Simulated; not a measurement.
# Ag-Cd mixtures: scan of ordered alloys across composition

Wanted for Ag-Cd mixtures: a scan of ordered alloys across composition.

Program: an electronic-structure code through its Python package. Level of theory: DFT PBEsol, plane waves, norm-conserving potentials. These are calculated values, not measurements.

## (1) The system

Ag Fm-3m: The structure is cubic, space group Fm-3m (No. 225). Conventional cell: a = 4.090 Å, b = 4.090 Å, c = 4.090 Å, α = 90.00°, β = 90.00°, γ = 90.00°. Around Ag (site symmetry m-3m) lie 12 Ag at 2.89 Å.

CdAg3 Pm-3m: It takes space group Pm-3m (No. 221, cubic). The conventional cell has a = 4.172 Å, b = 4.172 Å, c = 4.172 Å, α = 90.00°, β = 90.00°, γ = 90.00°. Cd (site symmetry m-3m) is surrounded by 12 Ag at 2.95 Å. Ag (site symmetry 4/mmm) has 4 Cd at 2.95 Å and 8 Ag at 2.95 Å as nearest neighbours.

CdAg P4/mmm: It takes space group P4/mmm (No. 123, tetragonal). Conventional cell: a = 3.009 Å, b = 3.009 Å, c = 4.255 Å, α = 90.00°, β = 90.00°, γ = 90.00°. Cd (site symmetry 4/mmm) has 4 Cd at 3.01 Å and 8 Ag at 3.01 Å as nearest neighbours. Around Ag (site symmetry 4/mmm) lie 8 Cd at 3.01 Å and 4 Ag at 3.01 Å.

Cd3Ag Pm-3m: It takes space group Pm-3m (No. 221, cubic). The conventional cell has a = 4.337 Å, b = 4.337 Å, c = 4.337 Å, α = 90.00°, β = 90.00°, γ = 90.00°. Around Cd (site symmetry 4/mmm) lie 8 Cd at 3.07 Å and 4 Ag at 3.07 Å. Around Ag (site symmetry m-3m) lie 12 Cd at 3.07 Å.

Cd Fm-3m: Symmetry: Fm-3m, No. 225, cubic system. Conventional cell: a = 4.420 Å, b = 4.420 Å, c = 4.420 Å, α = 90.00°, β = 90.00°, γ = 90.00°. Cd (site symmetry m-3m) is surrounded by 12 Cd at 3.13 Å.

No structure file is read: the coordinates are typed or built in the script.

## (2) The code

The input, alloy_ag.py:

```python
from collections import Counter
import logging
import sys
import warnings

import dft as az
import numpy as np
from tabulate import tabulate

logging.basicConfig(stream=sys.stdout, format="%(name)s: %(message)s")
log = logging.getLogger("ag")
log.setLevel(logging.INFO)


def fcc(a_site, a):
    return (
        az.Lattice.fcc(a)
        .space_group(225)
        .atom(a_site, (0, 0, 0))
        .primitive()
    )

A_FIRST, A_LAST = 4.09, 4.42


def solve(name, crystal):
    calc = (
        crystal.calculation()
        .functional("pbesol")
        .pseudopotentials("nc")
        .kpoints(spacing=0.26)
        .occupations("fermi_dirac", width=0.1)
        .band_table()
    )
    calc = calc.relax(force_tolerance=0.02, max_steps=60, cell=True)
    return calc.run()


def volume_per_atom(outcome):
    return abs(np.linalg.det(outcome.lattice.cell_ang)) / len(outcome.lattice.sites)


def counts(outcome):
    return Counter(site.symbol for site in outcome.lattice.sites)


def main() -> None:
    warnings.simplefilter("ignore", az.DeckWarning)

    phases = {}
    for k in range(4 + 1):
        a = A_FIRST + (A_LAST - A_FIRST) * k / 4
        cell = fcc("Ag", a).conventional().resolved()
        sites = [site.position for site in cell.sites if site.symbol == "Ag"]
        for position in sites[:k]:
            cell = cell.substitution("Cd", at=position, replaces="Ag")
        phases[f"Ag{4 - k}Cd{k}"] = cell.resolved()

    done = {}
    for name, crystal in phases.items():
        done[name] = solve(name, crystal)
        log.info(f"{name}: {done[name].report['energy_sigma0_ev']:.4f} eV, {len(done[name].lattice.sites)} atoms")

    # mixing quantities against the straight line between the end members, both on this lattice
    x = {name: counts(o)["Cd"] / (counts(o)["Ag"] + counts(o)["Cd"]) for name, o in done.items()}
    first, last = min(x, key=x.get), max(x, key=x.get)
    energy = {name: o.report["energy_sigma0_ev"] / len(o.lattice.sites) for name, o in done.items()}
    volume = {name: volume_per_atom(o) for name, o in done.items()}
    rows = []
    for name in sorted(done, key=x.get):
        line = lambda table: (1 - x[name]) * table[first] + x[name] * table[last]
        rows.append((name, x[name], 1000 * (energy[name] - line(energy)), volume[name], 100 * (volume[name] / line(volume) - 1)))
    print(tabulate(rows, headers=["cell", "x(Cd)", "E_mix (meV/atom)", "V (A^3/atom)", "excess V (%)"], floatfmt=".4f", tablefmt="simple"))


if __name__ == "__main__":
    main()
```

## (3) What the engine is handed

The engine receives this input (first run):

```yaml
crystal:
  lattice:
    - [4.09, 0.0, 0.0]
    - [2.5044027042563373e-16, 4.09, 0.0]
    - [2.5044027042563373e-16, 2.5044027042563373e-16, 4.09]
  atoms:
    - { symbol: Ag, position: [0.0, 0.0, 0.0] }
    - { symbol: Ag, position: [0.0, 0.5, 0.5] }
    - { symbol: Ag, position: [0.5, 0.0, 0.5] }
    - { symbol: Ag, position: [0.5, 0.5, 0.0] }
kpoints:
  mp_grid:
    kspacing: 0.26
hamiltonian:
  xc: pbesol
  pseudopotentials:
    kind: nc
scf:
  occupations:
    method: fermi_dirac
    width: 0.1
relax:
  f_tol: 0.02
  max_steps: 60
  cell: {}
output:
  eigenvalues: true
```

## (4) The run

Launch:

```console
$ python alloy_ag.py
```

**Question.** Do these ordered cells favour mixing or separation, and does the volume follow a straight line between the end members?

The runs gave:

| quantity | value |
| --- | --- |
| runs compared | 5 |
| energy of CdAg3 (run 2) from the elements | -67 meV/atom |
| energy of CdAg (run 3) from the elements | -97 meV/atom |
| energy of Cd3Ag (run 4) from the elements | -45 meV/atom |

Mixing energies: -67 meV an atom at x(Cd) = 0.25 (volume -2.6 % off the straight line), -97 meV an atom at x(Cd) = 0.50 (volume -4.1 % off the straight line) and -45 meV an atom at x(Cd) = 0.75 (volume -3.4 % off the straight line). All are negative, so these cells are favoured over the separated end members on this lattice. Against the measured lattice constant a of Ag, 4.0857 Å (quoted in “Chemical Reactivity of Supported ZnO Clusters: Undercoordinated Zinc and Oxygen Atoms as Active Sites”, 2020, pmc:7756222), the calculated 4.056 Å is off by -0.7 %. 3 values of this kind are on record in papers (4.085 to 4.086 Å); this one was drawn at random among those near their median. That is the cell relaxed with PBEsol, without thermal expansion or zero-point motion. In run 1, the volume shrank by 2.5 % over 3 moves, and the space group stayed Fm-3m. In run 2, the volume shrank by 4.7 % over 2 moves, and the space group stayed Pm-3m. Reading the output:
- For the metals among these cells the mesh is coarse, so their volumes and pressures are rough.
- These are small ordered cells, with both end members on the same lattice, which need not be their own; they aren't random solutions. Differences under about 40 meV an atom lie within the error of mesh and functional.
- The cells are prototypes set up for this calculation and needn't exist.

**Sources of the measured values.**

“Chemical Reactivity of Supported ZnO Clusters: Undercoordinated Zinc and Oxygen Atoms as Active Sites”, 2020, pmc:7756222 quotes, for a bulk crystal of Ag: lattice constant a 4.0857 Å.

Cost: 6 timed runs behind this took 2.6 to 25 min of wall time each (median 4.4 min), on one thread of Arm Neoverse N1. The hosts were shared, and the program was a development build.
